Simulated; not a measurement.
# TlS: energies, forces and stress near the listed structure, part 2 of 2

A set of self-consistent runs on TlS under moves of single atoms, random distortions, further strains and shifts, to map its energy surface near the listed cell.

DFT PBEsol, scalar-relativistic, plane waves, PAW. The steps go on from the part before.

## Step 6: A change within a subgroup

The change: strain xx, yy, zz, yz, xz, xy = -2.2, -2.2, -2.2, +1.0, -1.0, -1.0 %.

File input.yaml:

```yaml
crystal:
  lattice:
    - [3.517358026, -0.03595635, -0.03595635]
    - [-0.03595635, 3.517358026, 0.03595635]
    - [-0.03595635, 0.03595635, 3.517358026]
  atoms:
    - { symbol: Tl, position: [0.5, 0.5, 0.5] }
    - { symbol: S, position: [0.0, 0.0, 0.0] }
basis:
  ecutwfc: 420
kpoints:
  mp_grid: { grid: [12, 12, 12] }
hamiltonian:
  xc: pbesol
scf:
  occupations: { method: gaussian, width: 0.1 }
output:
  forces: true
  stress: true
  eigenvalues: true
```

Launch:

```bash
dft run input.yaml --threads 1 --pin off --max-ram 1331MiB --backend cpu --events-out ev --progress --plain --runs-dir out
```

Standard output, shortened:

```text
Warning: RAYON_NUM_THREADS=1 ignored (pool sized by the plan → 1); use --threads N
[...]
Pseudopotentials: kind: paw
Pseudopotential: Tl, paw, valence charge 13, recommended cutoff 420 eV (normal), Tl.paw
Pseudopotential: S, paw, valence charge 6, recommended cutoff 420 eV (normal), S.paw
Functional definition: PBEsol
[...]
Crystal: 2 atoms, lattice volume = 43.503 Å³
Basis set: ecut = 420 eV, 841 PW (Γ), exchange–correlation on 48×48×48 points (8 copies of the dense FFT grid, shifted against one another)
Bands: 14, of which v1, the nominal top of the filled ones, is band 10 counted from 1 (9 counted from 0)
Symmetry: 12 space group operations
Space group: R-3m (ITA 166), of the structure as read, at distance tolerance 3.5e-5 Å
k-points: 189 of 1728
[...]
SCF iter   1: F=—  HF=-12180.615960 eV  |F-HF|=—  |Δ(HF+E_count)|=         —  Δρ=3.79e-3  dr2=8.97e-3  ethr=1.77e-3  ⟨swp⟩=5.3  Hψ=14750  notcnv=0
[...]
SCF iter   6: F=-12180.611809 eV  HF=-12180.611809 eV  |F-HF|=1.37e-9  |Δ(HF+E_count)|=   3.59e-8  Δρ=2.74e-6  dr2=1.64e-9  ethr=5.26e-10  ⟨swp⟩=5.6  Hψ=11324  notcnv=0
[...]
SCF converged after 6 iterations
Free energy (F): -12180.611809 eV
[...]
E sigma→0 (E₀):  -12180.608433 eV
Entropy (-TS):   -0.006753 eV (-3.376 meV/atom)
Fermi energy:    9.024577 eV
[...]
--- Forces (eV/Å), atoms counted from 1 ---
  atom   1  Tl     0.00000000     0.00000000     0.00000000
  atom   2  S     -0.00000000    -0.00000000    -0.00000000
[...]
--- Stress (GPa, compression-positive) ---
       -0.121300       0.092924       0.092924
        0.092924      -0.121300      -0.092924
        0.092924      -0.092924      -0.121300
  P = ⅓ Tr σ = -0.1213 GPa (-1.213 kbar)
--- Band table (eV; the first three rows and the last of 189) ---
  k-point 0: bands = ["-4.0658", "-1.7196", "-1.7196", "-1.2230", "-1.2230", "-1.2132", "5.0937", "7.7682", "7.7682", "7.9888", "15.6737", "15.6737", "18.4347", "18.8515"]
[...]
```

It took 11 s on 1 thread of an x86-64 CPU, shared host; peak memory 0.41 GiB.

## Step 7: A random distortion, cell strained

Against the listed cell: strain xx, yy, zz, yz, xz, xy = -1.9, -0.9, +1.6, -0.1, +1.4, -0.6 %; atoms moved by 0.15 Å root mean square, at most 0.15 Å.

File input.yaml:

```yaml
crystal:
  lattice:
    - [3.5281089747, -0.0205310758, 0.048792767]
    - [-0.0205310758, 3.562555158, -0.0024450318]
    - [0.048792767, -0.0024450318, 3.6532011164]
  atoms:
    - { symbol: Tl, position: [0.4852070636, 0.5125791411, 0.5369225464] }
    - { symbol: S, position: [0.0147929364, -0.0125791411, -0.0369225464] }
basis:
  ecutwfc: 420
kpoints:
  mp_grid: { grid: [10, 10, 10] }
hamiltonian:
  xc: pbesol
scf:
  occupations: { method: gaussian, width: 0.1 }
output:
  forces: true
  stress: true
  eigenvalues: true
  populations: true
```

Launch:

```bash
dft run input.yaml --threads 1 --pin off --max-ram 1331MiB --backend cpu --events-out ev --progress --plain --runs-dir out
```

Standard output, shortened:

```text
Warning: RAYON_NUM_THREADS=1 ignored (pool sized by the plan → 1); use --threads N
[...]
Pseudopotentials: kind: paw
Pseudopotential: Tl, paw, valence charge 13, recommended cutoff 420 eV (normal), Tl.paw
Pseudopotential: S, paw, valence charge 6, recommended cutoff 420 eV (normal), S.paw
Functional definition: PBEsol
[...]
Crystal: 2 atoms, lattice volume = 45.907 Å³
Basis set: ecut = 420 eV, 903 PW (Γ), exchange–correlation on 48×48×50 points (8 copies of the dense FFT grid, shifted against one another)
Bands: 14, of which v1, the nominal top of the filled ones, is band 10 counted from 1 (9 counted from 0)
Symmetry: 1 space group operations
Space group: P1 (ITA 1), of the structure as read, at distance tolerance 3.6e-5 Å
k-points: 504 of 1000 (time reversal used)
[...]
SCF converged after 6 iterations
Free energy (F): -12180.572081 eV
[...]
E sigma→0 (E₀):  -12180.568842 eV
Entropy (-TS):   -0.006478 eV (-3.239 meV/atom)
Fermi energy:    8.327260 eV
[...]
--- Forces (eV/Å), atoms counted from 1 ---
  atom   1  Tl     0.06312703    -0.02386368    -0.02454195
  atom   2  S     -0.06310108     0.02384331     0.02460800
[...]
--- Stress (GPa, compression-positive) ---
       -0.692103      -0.296236      -0.337560
       -0.296236      -1.288640       0.434456
       -0.337560       0.434456      -3.358413
  P = ⅓ Tr σ = -1.7797 GPa (-17.797 kbar)
--- Band table (eV; the first three rows and the last of 504) ---
  k-point 0: bands = ["-4.5865", "-2.4665", "-2.4234", "-2.0284", "-2.0146", "-1.9938", "4.2045", "7.0084", "7.1703", "7.3612", "14.1864", "14.8869", "17.6523", "17.8102"]
[...]
--- Löwdin populations: 2 sites ---
  site symbol       q [e]
     0     Tl     12.7929
     1      S      6.1521
  spilling = 0.002895 (of n_electrons = 19.000000)
```

It took 59 s on 1 thread of an x86-64 CPU, shared host; peak memory 0.62 GiB.

Site by site:

| atom | Löwdin electrons |
| --- | --- |
| Tl1 | 12.79 |
| S2 | 6.15 |

## Step 8: A change within the space group

What differs from the listed cell: strain xx, yy, zz, yz, xz, xy = -1.4, -1.4, -1.4, +0.0, +0.0, +0.0 %.

File input.yaml:

```yaml
crystal:
  lattice:
    - [3.5462309751, 0.0, 0.0]
    - [0.0, 3.5462309751, 0.0]
    - [0.0, 0.0, 3.5462309751]
  atoms:
    - { symbol: Tl, position: [0.5, 0.5, 0.5] }
    - { symbol: S, position: [0.0, 0.0, 0.0] }
basis:
  ecutwfc: 420
kpoints:
  mp_grid: { grid: [12, 12, 12] }
hamiltonian:
  xc: pbesol
scf:
  occupations: { method: gaussian, width: 0.1 }
output:
  forces: true
  stress: true
  eigenvalues: true
  populations: true
```

Launch:

```bash
dft run input.yaml --threads 1 --pin off --max-ram 1331MiB --backend cpu --events-out ev --progress --plain --runs-dir out
```

Standard output, shortened:

```text
Warning: RAYON_NUM_THREADS=1 ignored (pool sized by the plan → 1); use --threads N
[...]
Pseudopotentials: kind: paw
Pseudopotential: Tl, paw, valence charge 13, recommended cutoff 420 eV (normal), Tl.paw
Pseudopotential: S, paw, valence charge 6, recommended cutoff 420 eV (normal), S.paw
Functional definition: PBEsol
[...]
Crystal: 2 atoms, lattice volume = 44.597 Å³
Basis set: ecut = 420 eV, 895 PW (Γ), exchange–correlation on 48×48×48 points (8 copies of the dense FFT grid, shifted against one another)
Bands: 14, of which v1, the nominal top of the filled ones, is band 10 counted from 1 (9 counted from 0)
Symmetry: 48 space group operations
Space group: Pm-3m (ITA 221), of the structure as read, at distance tolerance 3.5e-5 Å
k-points: 84 of 1728
[...]
SCF iter   1: F=—  HF=-12180.611034 eV  |F-HF|=—  |Δ(HF+E_count)|=         —  Δρ=3.77e-3  dr2=9.11e-3  ethr=1.77e-3  ⟨swp⟩=5.4  Hψ=6623  notcnv=0
[...]
SCF converged after 6 iterations
Free energy (F): -12180.606870 eV
[...]
E sigma→0 (E₀):  -12180.603490 eV
Entropy (-TS):   -0.006760 eV (-3.380 meV/atom)
Fermi energy:    8.648480 eV
[...]
--- Forces (eV/Å), atoms counted from 1 ---
  atom   1  Tl     0.00000000    -0.00000000     0.00000000
  atom   2  S     -0.00000000    -0.00000000    -0.00000000
[...]
--- Stress (GPa, compression-positive) ---
       -1.521305      -0.000000       0.000000
       -0.000000      -1.521305       0.000000
        0.000000       0.000000      -1.521305
  P = ⅓ Tr σ = -1.5213 GPa (-15.213 kbar)
--- Band table (eV; the first three rows and the last of 84) ---
  k-point 0: bands = ["-4.2698", "-2.0406", "-2.0406", "-1.5722", "-1.5722", "-1.5722", "4.6493", "7.5194", "7.5194", "7.5194", "15.3125", "15.3125", "18.1392", "18.1392"]
[...]
--- Löwdin populations: 2 sites ---
  site symbol       q [e]
     0     Tl     12.8033
     1      S      6.1402
  spilling = 0.002975 (of n_electrons = 19.000000)
```

It took 5.6 s on 1 thread of an x86-64 CPU, shared host; peak memory 0.35 GiB.

By site:

| atom | Löwdin electrons |
| --- | --- |
| Tl1 | 12.80 |
| S2 | 6.14 |

## Step 9: A run with other settings

Edit input.yaml of step 8 so:

```diff
@@ -15,7 +15,8 @@
 scf:
-  occupations: { method: gaussian, width: 0.1 }
+  occupations: { method: fermi_dirac, width: 0.3 }
+  n_extra_bands: 0
+  max_iter: 100
 output:
   forces: true
+  eigenvalues: true
   stress: true
-  eigenvalues: true
-  populations: true
```

Launch:

```bash
dft run input.yaml --threads 1 --pin off --max-ram 1331MiB --backend cpu --events-out ev --progress --plain --runs-dir out
```

Standard output:

```text
Error: inconsistent input (scf.n_extra_bands, scf.occupations.method): n_bands = 10 leaves no empty band above the 10 bands per channel that the deck's 19 electrons occupy, and the occupations search for the Fermi level (a smearing at a finite width, or tetrahedra): a level found among occupied bands alone can fill a metal as an insulator; raise scf.n_extra_bands until at least 11 bands are solved (omitted, it auto-derives to 15) (see scf.n_extra_bands in the input reference)
```

Run time: 0.38 s. Hardware: 1 thread, shared host; peak memory 0.09 GiB.

## Step 10: What went wrong

The run ended at the input check. The line that matters: «inconsistent input (scf.n_extra_bands, scf.occupations.method): n_bands = 10 leaves no empty band above the 10 bands per channel that the deck's 19 electrons occupy ...»

The suspect setting: scf.occupations.method is fermi_dirac; scf.occupations.width is 0.3; scf.n_extra_bands is 0. There are no spare bands for the search of the Fermi level.


## Step 11: All points side by side

What follows sums up all 2 parts.

| step | case | energy (meV/atom) | pressure (GPa) | largest force (eV/Å) | gap on the mesh (eV) |
| --- | --- | --- | --- | --- | --- |
| 2 | a single atom displaced | +0.0 | -3.4 | 0.01 | 0.00 |
| 4 | random moves and strain, cell strained | -16.1 | -0.8 | 0.06 | 0.00 |
| 6 | a change within a subgroup | -23.8* | -0.1 | 0.00 | 0.00 |
| 7 | a random distortion, cell strained | -4.0 | -1.8 | 0.07 | 0.00 |
| 8 | a change within the space group | -21.3* | -1.5 | 0.00 | 0.00 |

Energies are counted from step 2, with the smearing taken to zero; a star marks another k mesh, which can shift energies by itself, so starred rows don't rank against the others. A gap of 0.00 means none on the mesh at this level.

What this shows: Among the distorted cells of the listed formula and level the largest force, 0.07 eV/Å, comes in step 7, shared by 2 atoms. The pressure is -0.1 GPa in the smallest cell and -3.4 GPa in the largest; between them shape and moved atoms count too. The distorted cells of the listed formula and level show no gap on the mesh. Spin-orbit coupling is left out for Tl. Spin polarisation is off in the runs that give these values; a magnetic solution could lie lower.
